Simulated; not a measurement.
# GaSb: how the settings move a single-point run

How sensitive is a single-point run of GaSb to its settings? A reference run comes first, then one run with altered input.

The COD entry's cell or inner coordinates are ideal or old and differ from later refinements, so a difference from it is no clean test against experiment.

Program: an electronic-structure code. Level of theory: reference: DFT, PBEsol, all-electron LAPW, scalar-relativistic. These are calculated values, not measurements.

### Step 1. The structure to begin with

The structure is cubic, space group F-43m (No. 216). The conventional cell has a = 6.035 Å, b = 6.035 Å, c = 6.035 Å, α = 90.00°, β = 90.00°, γ = 90.00°. Ga (site symmetry -43m) has 4 Sb at 2.61 Å in its first shell of neighbours. Sb (site symmetry -43m) has 4 Ga at 2.61 Å in its first shell of neighbours.

Structure file:

```xyz
2
Lattice="0.0000 3.0177 3.0177 3.0177 0.0000 3.0177 3.0177 3.0177 0.0000" Properties=species:S:1:pos:R:3 pbc="T T T"
Ga    0.0000    0.0000    0.0000
Sb    4.5265    4.5265    4.5265
```

### Step 2. Reference

File input.yaml:

```yaml
crystal:
  lattice:
    - [0.0, 3.0176570942, 3.0176570942]
    - [3.0176570942, 0.0, 3.0176570942]
    - [3.0176570942, 3.0176570942, 0.0]
  atoms:
    - { symbol: Ga, position: [0.0, 0.0, 0.0] }
    - { symbol: Sb, position: [0.75, 0.75, 0.75] }
kpoints:
  mp_grid: { grid: [12, 12, 12] }
scf:
  occupations: { method: fermi_dirac, width: 0.08 }
hamiltonian:
  xc: pbesol
  pseudopotentials: { kind: all_electron, lapw: { basis_error: 0.001 } }
output:
  forces: true
  stress: true
  eigenvalues: true
```

Run with:

```bash
$ dft run input.yaml --threads 1 --pin off --max-ram 2048MiB --backend cpu --events-out ev --progress --plain --runs-dir out
```

The main lines of its log:

```text
[...]
Basis set: ecut = 287.8574113168473 eV, 609 PW (Γ), exchange–correlation at level 2
[...]
k-points: 72 of 1728 (time reversal used)
[...]
SCF iter   1: F=—  HF=-229152.189509 eV  |F-HF|=—  |Δ(HF+E_count)|=         —  Δρ=2.19e-2  dr2=2.91e-1  ethr=6.57e-4  ⟨swp⟩=2.6  Hψ=12524  notcnv=0
preconditioner: auto → none  [insulator: Δε(μ)=0.364 eV  Ē_g=15.238 eV  σ=0.080 eV  W_gap=0.76  n_scr=14 (ndim 8)  ℏωp=21.3 eV  f_vac=0.100  D(μ)=0.01/eV (n_scr^D=0)  ε∞_Penn≈2.9]
SCF iter   2: F=—  HF=-229152.110240 eV  |F-HF|=—  |Δ(HF+E_count)|=   7.93e-2  Δρ=9.71e-3  dr2=5.60e-2  ethr=6.57e-4  ⟨swp⟩=2.0  Hψ=5650  notcnv=0
[...]
SCF iter   6: F=—  HF=-229152.093672 eV  |F-HF|=—  |Δ(HF+E_count)|=   1.75e-6  Δρ=1.42e-5  dr2=1.23e-7  ethr=3.93e-9  ⟨swp⟩=3.0  Hψ=5700  notcnv=0
SCF iter   7: F=-229152.093672 eV  HF=-229152.093672 eV  |F-HF|=3.75e-9  |Δ(HF+E_count)|=   7.48e-9  Δρ=4.30e-6  dr2=1.54e-8  ethr=2.79e-10  ⟨swp⟩=3.0  Hψ=5617  notcnv=0
[...]
SCF converged after 7 iterations
Free energy (F): -229152.093672 eV
[...]
E sigma→0 (E₀):  -229152.093391 eV
[...]
Fermi energy:    10.463289 eV
[...]
  P = ⅓ Tr σ = 2.1238 GPa (21.238 kbar)
[...]
```

Wall time 35 s (1 thread of Arm Neoverse V2, shared host); peak memory 0.41 GiB.

### Step 3. Changed: mixing.algorithm broyden, mixing.beta 0.5

Edit input.yaml of step 2 so:

```diff
@@ -12,2 +12,3 @@
   occupations: { method: fermi_dirac, width: 0.08 }
+  mixing: { algorithm: broyden, beta: 0.5 }
 hamiltonian:
```

Run with:

```bash
$ dft run input.yaml --threads 1 --pin off --max-ram 2048MiB --backend cpu --events-out ev --progress --plain --runs-dir out
```

The program printed (excerpt; [...] marks lines left out):

```text
LAPW: plane waves up to 8.692 Å⁻¹, error target 1.0e-3 eV per atom; small_component_spin mean_spin; Ga in spheres of 1.282 Å, 21 of its electrons in bands, Dirac shells []; Sb in spheres of 1.332 Å, 23 of its electrons in bands, Dirac shells []
[...]
Pseudopotentials: kind: all_electron
Pseudopotential: Ga, LAPW, valence charge 21, Koelling and Harmon's equation, gaussian nucleus
Pseudopotential: Sb, LAPW, valence charge 23, Koelling and Harmon's equation, gaussian nucleus
Functional definition: PBEsol
[...]
Crystal: 2 atoms, lattice volume = 54.959 Å³
Basis set: ecut = 287.8574113168473 eV, 609 PW (Γ), exchange–correlation at level 2
Bands: 27, of which v1, the nominal top of the filled ones, is band 22 counted from 1 (21 counted from 0)
Symmetry: 24 space group operations
Space group: F-43m (ITA 216), of the structure as read, at distance tolerance 3.8e-5 Å
k-points: 72 of 1728 (time reversal used)
[...]
SCF iter   1: F=—  HF=-229152.189509 eV  |F-HF|=—  |Δ(HF+E_count)|=         —  Δρ=2.19e-2  dr2=2.91e-1  ethr=6.57e-4  ⟨swp⟩=2.6  Hψ=12524  notcnv=0
[...]
the basis was enlarged: its passes take 123.1 KiB over the memory plan, 1 of 1 planned eigensolver slots
[...]
SCF iter   7: F=-229152.093672 eV  HF=-229152.093672 eV  |F-HF|=2.62e-8  |Δ(HF+E_count)|=   3.54e-7  Δρ=5.72e-6  dr2=1.88e-8  ethr=6.23e-10  ⟨swp⟩=3.0  Hψ=5700  notcnv=0
[...]
SCF converged after 7 iterations
Stability not checked: this state was not tested for a lower state beside it, because the mixer in use, unlike msr1, does not test its closes by its own steps (another_mixer; see scf.mixing.algorithm and scf.lower_state_search)
Free energy (F): -229152.093672 eV
[...]
E sigma→0 (E₀):  -229152.093391 eV
Entropy (-TS):   -0.000562 eV (-0.281 meV/atom)
Fermi energy:    10.463280 eV
[...]
--- Forces (eV/Å), atoms counted from 1 ---
  atom   1  Ga    -0.00000000    -0.00000000     0.00000000
  atom   2  Sb    -0.00000000     0.00000000    -0.00000000
[...]
--- Stress (GPa, compression-positive) ---
        2.123788       0.000000      -0.000000
        0.000000       2.123788       0.000000
       -0.000000       0.000000       2.123788
  P = ⅓ Tr σ = 2.1238 GPa (21.238 kbar)
--- Band table (eV; the first three rows and the last of 72) ---
[...]
```

Wall time 40 s (1 thread of Arm Neoverse V2, shared host); peak memory 0.41 GiB.

Energy and cycle count are those of the reference, so the change (mixing) left the result and the number of cycles as they were.

### Step 4. All runs together

| run | ending | energy change | pressure (GPa) | gap (eV) | force (eV/Å) | cycles | time |
| --- | --- | --- | --- | --- | --- | --- | --- |
| reference | converged | 0 | 2.1 | 0.28 | 0.00 | 7 | 35 s |
| 1: mixing.algorithm broyden, mixing.beta 0.5 | converged | 0.0 meV/atom | 2.1 | 0.28 | 0.00 | 7 | 40 s |

Residual by cycle in the longest SCF loop of each run; runs are numbered as in the table. The quantity is the density residual dr2, in eV.

| cycle | reference | run 1 |
| --- | --- | --- |
| 1 | 0.291 | 0.291 |
| 2 | 0.056 | 0.056 |
| 3 | 0.00466 | 0.00694 |
| 4 | 6.3e-5 | 7.5e-5 |
| 5 | 1.7e-6 | 1.5e-5 |
| 6 | 1.2e-7 | 2.7e-7 |
| 7 | 1.5e-8 | 1.9e-8 |

What this shows: Energy and cycle count are those of the reference, so the change (mixing) left the result and the number of cycles as they were.
